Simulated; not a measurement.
**Zr3Ag: response to strain**

Zr3Ag is deformed so: equal xx and yy strain of -2 %. What stress and forces result, by LAPW, PAW and all-electron datasets made for the crystal?

Program: an electronic-structure code. Level of theory: DFT LDA, scalar-relativistic. These are calculated values, not measurements.

### 1 The system as given

Symmetry: P4/mmm, No. 123, tetragonal system. Conventional cell: a = 4.566 Å, b = 4.566 Å, c = 3.986 Å, α = 90.00°, β = 90.00°, γ = 90.00°. Zr (site symmetry 4/mmm) has 8 Zr at 3.03 Å and 4 Ag at 3.23 Å in its first shell of neighbours. Zr (site symmetry mmm) is surrounded by 8 Zr at 3.03 to 3.23 Å and 4 Ag at 3.03 Å. Ag (site symmetry 4/mmm) has 12 Zr at 3.03 to 3.23 Å in its first shell of neighbours.

Coordinates:

```cif
data_structure
_symmetry_space_group_name_H-M 'P4/mmm'
_symmetry_Int_Tables_number 123
_cell_length_a 4.5660
_cell_length_b 4.5660
_cell_length_c 3.9860
_cell_angle_alpha 90.000
_cell_angle_beta 90.000
_cell_angle_gamma 90.000
_cell_volume 83.10
loop_
_atom_site_label
_atom_site_type_symbol
_atom_site_symmetry_multiplicity
_atom_site_Wyckoff_symbol
_atom_site_fract_x
_atom_site_fract_y
_atom_site_fract_z
_atom_site_occupancy
Zr1 Zr 1 c 0.50000 0.50000 0.00000 1
Zr2 Zr 2 e 0.00000 0.50000 0.50000 1
Ag1 Ag 1 a 0.00000 0.00000 0.00000 1
```

The file gives the conventional cell by its symmetry; the runs use the cell typed in the input.

Atoms are numbered in the order of the input: Zr1, Zr2, Zr3, Ag4.

### 2 The deformed structure

Space group P4/mmm before, P4/mmm after.

### 3 LAPW, all electrons

Contents of input.yaml:

```yaml
crystal:
  lattice:
    - [4.47468, 0.0, 0.0]
    - [0.0, 4.47468, 0.0]
    - [0.0, 0.0, 3.986]
  atoms:
    - { symbol: Zr, position: [0.5, 0.5, 0.0] }
    - { symbol: Zr, position: [0.0, 0.5, 0.5] }
    - { symbol: Zr, position: [0.5, 0.0, 0.5] }
    - { symbol: Ag, position: [0.0, 0.0, 0.0] }
kpoints:
  mp_grid: { grid: [7, 7, 8] }
  band_path:
    path:
      - [0.0, 0.0, 0.0]
      - [0.0, 0.5, 0.0]
      - [0.5, 0.5, 0.0]
      - [0.0, 0.0, 0.0]
      - [0.0, 0.0, 0.5]
      - [0.0, 0.5, 0.5]
      - [0.5, 0.5, 0.5]
      - [0.0, 0.0, 0.5]
      - [0.0, 0.5, 0.0]
    npoints: 5
scf:
  occupations: { method: fermi_dirac, width: 0.05 }
hamiltonian:
  xc: lda
  pseudopotentials: { kind: all_electron, lapw: { basis_error: 0.001 } }
output:
  forces: true
  stress: true
  eigenvalues: true
```

The run is started by

```
> dft run input.yaml --threads 1 --pin off --max-ram 4096MiB --backend cpu --events-out ev --progress --plain --runs-dir out
```

The log of the run (excerpt; [...] marks lines left out):

```text
LAPW: plane waves up to 7.351 Å⁻¹, error target 1.0e-3 eV per atom; small_component_spin mean_spin; Zr in spheres of 1.452 Å, 28 of its electrons in bands, Dirac shells []; Ag in spheres of 1.544 Å, 19 of its electrons in bands, Dirac shells []
[...]
Pseudopotentials: kind: all_electron
Pseudopotential: Zr, LAPW, valence charge 28, Koelling and Harmon's equation, gaussian nucleus
Pseudopotential: Ag, LAPW, valence charge 19, Koelling and Harmon's equation, gaussian nucleus
Functional definition: SPW92
[...]
Crystal: 4 atoms, lattice volume = 79.811 Å³
Basis set: ecut = 205.87222245076978 eV, 545 PW (Γ), exchange–correlation at level 2
Bands: 62, of which v1, the nominal top of the filled ones, is band 52 counted from 1 (51 counted from 0)
Symmetry: 16 space group operations
Space group: P4/mmm (ITA 123), of the structure as read, at distance tolerance 4.3e-5 Å
k-points: 50 of 392
[...]
SCF iter   1: F=—  HF=-437989.388864 eV  |F-HF|=—  |Δ(HF+E_count)|=         —  Δρ=4.54e-2  dr2=5.39e0  ethr=5.23e-3  ⟨swp⟩=2.0  Hψ=19450  notcnv=0
[...]
the basis was enlarged: its passes take 544.9 KiB over the memory plan, 1 of 1 planned eigensolver slots
[...]
SCF iter  13: F=-437986.735740 eV  HF=-437986.735740 eV  |F-HF|=1.16e-7  |Δ(HF+E_count)|=   1.88e-8  Δρ=4.09e-6  dr2=4.32e-8  ethr=1.91e-11  ⟨swp⟩=3.0  Hψ=9681  notcnv=0
[...]
NSCF: frozen V_eff on 41 k-points
SCF converged after 13 iterations
Free energy (F): -437986.735740 eV
[...]
E sigma→0 (E₀):  -437986.715730 eV
Entropy (-TS):   -0.040021 eV (-10.005 meV/atom)
Fermi energy:    17.560399 eV
[...]
--- Forces (eV/Å), atoms counted from 1 ---
  atom   1  Zr     0.00000000     0.00000000     0.00000000
  atom   2  Zr    -0.00000000     0.00000000     0.00000000
  atom   3  Zr    -0.00000000    -0.00000000     0.00000000
  atom   4  Ag     0.00000000     0.00000000     0.00000000
[...]
--- Stress (GPa, compression-positive) ---
       -1.644305       0.000000       0.000000
        0.000000      -1.644305       0.000000
        0.000000       0.000000       1.033288
  P = ⅓ Tr σ = -0.7518 GPa (-7.518 kbar)
--- Band table (eV; the first three rows and the last of 50) ---
[...]
```

Run time: 87 s. Hardware: 1 thread of Arm Neoverse V2, shared host; peak memory 0.6 GiB.

Result: pressure -0.75 GPa; no gap.

### 4 PAW on the default files

Contents of input.yaml:

```yaml
crystal:
  lattice:
    - [4.47468, 0.0, 0.0]
    - [0.0, 4.47468, 0.0]
    - [0.0, 0.0, 3.986]
  atoms:
    - { symbol: Zr, position: [0.5, 0.5, 0.0] }
    - { symbol: Zr, position: [0.0, 0.5, 0.5] }
    - { symbol: Zr, position: [0.5, 0.0, 0.5] }
    - { symbol: Ag, position: [0.0, 0.0, 0.0] }
kpoints:
  mp_grid: { grid: [7, 7, 8] }
scf:
  occupations: { method: fermi_dirac, width: 0.05 }
hamiltonian:
  xc: lda
  pseudopotentials: { kind: paw }
output:
  forces: true
  stress: true
  eigenvalues: true
  efg: { contact_densities: true }
```

The run is started by

```
> dft run input.yaml --threads 1 --pin off --max-ram 4096MiB --backend cpu --events-out ev --progress --plain --runs-dir out
```

The log of the run (excerpt; [...] marks lines left out):

```text
Zr, Ag: output.efg is read without spin–orbit coupling, which moves field gradients at and beside such atoms by some per cent and up to a factor of two; PAW files take it under magnetization.noncollinear and magnetization.spin_orbit
[...]
Pseudopotentials: kind: paw
Pseudopotential: Zr, paw, valence charge 12, recommended cutoff 420 eV (normal)
Pseudopotential: Ag, paw, valence charge 19, recommended cutoff 420 eV (normal)
Functional definition: SPW92
[...]
Crystal: 4 atoms, lattice volume = 79.811 Å³
Basis set: ecut = 420 eV, 1557 PW (Γ)
Bands: 33, of which v1, the nominal top of the filled ones, is band 28 counted from 1 (27 counted from 0)
Symmetry: 16 space group operations
Space group: P4/mmm (ITA 123), of the structure as read, at distance tolerance 4.3e-5 Å
k-points: 50 of 392
[...]
--- Stress (GPa, compression-positive) ---
       -1.657701       0.000000       0.000000
        0.000000      -1.657701       0.000000
        0.000000       0.000000       1.021669
  P = ⅓ Tr σ = -0.7646 GPa (-7.646 kbar)
--- PAW observables at the nuclei: V_zz in 10²¹ V/m², potentials from the cell's mean, atoms counted from 1 ---
  atom   1  Zr V_zz =    -0.151855   η = 0.0000   by run symmetry: allowed
            electrostatic potential = -5931.146378 V   contact ρ = 488394.564979 e/Å³
  atom   2  Zr V_zz =    +4.495813   η = 0.1001   by run symmetry: allowed
            electrostatic potential = -5930.920400 V   contact ρ = 488390.720901 e/Å³
  atom   3  Zr V_zz =    +4.495813   η = 0.1001   by run symmetry: allowed
            electrostatic potential = -5930.920400 V   contact ρ = 488390.720901 e/Å³
  atom   4  Ag V_zz =    +0.498901   η = 0.0000   by run symmetry: allowed
            electrostatic potential = -7481.574337 V   contact ρ = 944599.302601 e/Å³
--- Band table (eV; the first three rows and the last of 50) ---
[...]
```

Wall time 8.1 s (1 thread of Arm Neoverse V2, shared host); peak memory 0.44 GiB.

This run gives: pressure -0.76 GPa; no gap; Vzz Zr1 -0.15 (η = 0.00), Zr2 4.50 (η = 0.10), Ag4 0.50 (η = 0.00) (10²¹ V/m²).

### 5 All-electron PAW on datasets made for the crystal

Changes to input.yaml since step 4:

```diff
@@ -16,3 +16,3 @@
   xc: lda
-  pseudopotentials: { kind: paw }
+  pseudopotentials: { kind: all_electron, datasets: crystal }
 output:
```

The run is started by

```
> dft run input.yaml --threads 1 --pin off --max-ram 4096MiB --backend cpu --events-out ev --progress --plain --runs-dir out
```

The log of the run (excerpt; [...] marks lines left out):

```text
[...]
band count auto-derived: 41 (N_el = 55.0; filled up to band 28; 33 by the electrons, moments and atoms)
Zr, Ag: output.efg is read without spin–orbit coupling, which moves field gradients at and beside such atoms by some per cent and up to a factor of two; PAW files take it under magnetization.noncollinear and magnetization.spin_orbit
[...]
Pseudopotentials: kind: all_electron
Pseudopotential: Zr, paw, valence charge 12, recommended cutoff 240 eV (normal), Koelling and Harmon's equation, gaussian nucleus
Pseudopotential: Ag, paw, valence charge 19, recommended cutoff 240 eV (normal), Koelling and Harmon's equation, gaussian nucleus
Functional definition: SPW92
[...]
Crystal: 4 atoms, lattice volume = 79.811 Å³
Basis set: ecut = 240 eV, 683 PW (Γ)
Bands: 41, of which v1, the nominal top of the filled ones, is band 28 counted from 1 (27 counted from 0)
[...]
--- Stress (GPa, compression-positive) ---
       -1.643406       0.000000       0.000000
        0.000000      -1.643406       0.000000
        0.000000       0.000000       1.034530
  P = ⅓ Tr σ = -0.7508 GPa (-7.508 kbar)
--- PAW observables at the nuclei: V_zz in 10²¹ V/m², potentials from the cell's mean, atoms counted from 1 ---
  atom   1  Zr V_zz =    -0.206006   η = 0.0000   by run symmetry: allowed
            electrostatic potential = -5927.041780 V   contact ρ = 488451.403310 e/Å³
  atom   2  Zr V_zz =    +4.457218   η = 0.1067   by run symmetry: allowed
            electrostatic potential = -5926.822861 V   contact ρ = 488447.563707 e/Å³
  atom   3  Zr V_zz =    +4.457218   η = 0.1067   by run symmetry: allowed
            electrostatic potential = -5926.822861 V   contact ρ = 488447.563710 e/Å³
  atom   4  Ag V_zz =    +0.492654   η = 0.0000   by run symmetry: allowed
            electrostatic potential = -7477.504621 V   contact ρ = 944580.165048 e/Å³
--- Band table (eV; the first three rows and the last of 50) ---
[...]
```

It took 25 s on 1 thread of Arm Neoverse V2, shared host; peak memory 0.69 GiB.

This run gives: pressure -0.75 GPa; no gap; Vzz Zr1 -0.21 (η = 0.00), Zr2 4.46 (η = 0.11), Ag4 0.49 (η = 0.00) (10²¹ V/m²).

### 6 Side by side

Stress (GPa, compression positive):

```
          method     xx     yy    zz    yz    xz    xy
            LAPW  -1.64  -1.64  1.03  0.00  0.00  0.00
             PAW  -1.66  -1.66  1.02  0.00  0.00  0.00
crystal datasets  -1.64  -1.64  1.03  0.00  0.00  0.00
```

| method | pressure (GPa) | Vzz Zr1 (10²¹ V/m²) | Vzz Zr2 (10²¹ V/m²) | Vzz Ag4 (10²¹ V/m²) | SCF cycles, by the record's count |
| --- | --- | --- | --- | --- | --- |
| LAPW | -0.75 | – | – | – | 13 |
| PAW | -0.76 | -0.15 | 4.50 | 0.50 | 7 |
| crystal datasets | -0.75 | -0.21 | 4.46 | 0.49 | 11 |

### 7 Outcome

| quantity | value |
| --- | --- |
| pressure | LAPW -0.75, PAW -0.76, crystal datasets -0.75 GPa |
| largest shear or deviatoric stress (LAPW) | 1.79 GPa |

What this shows: The largest part of the stress beyond the pressure is 1.79 GPa in size, in the zz component; the atoms are carried along and not relaxed. No run of the undeformed cell stands beside it, so pressure and stress hold what the given cell had before the change, as far as its symmetry allows. PAW: stress within 0.02 GPa of LAPW. Crystal datasets: stress within 0.01 GPa of LAPW.
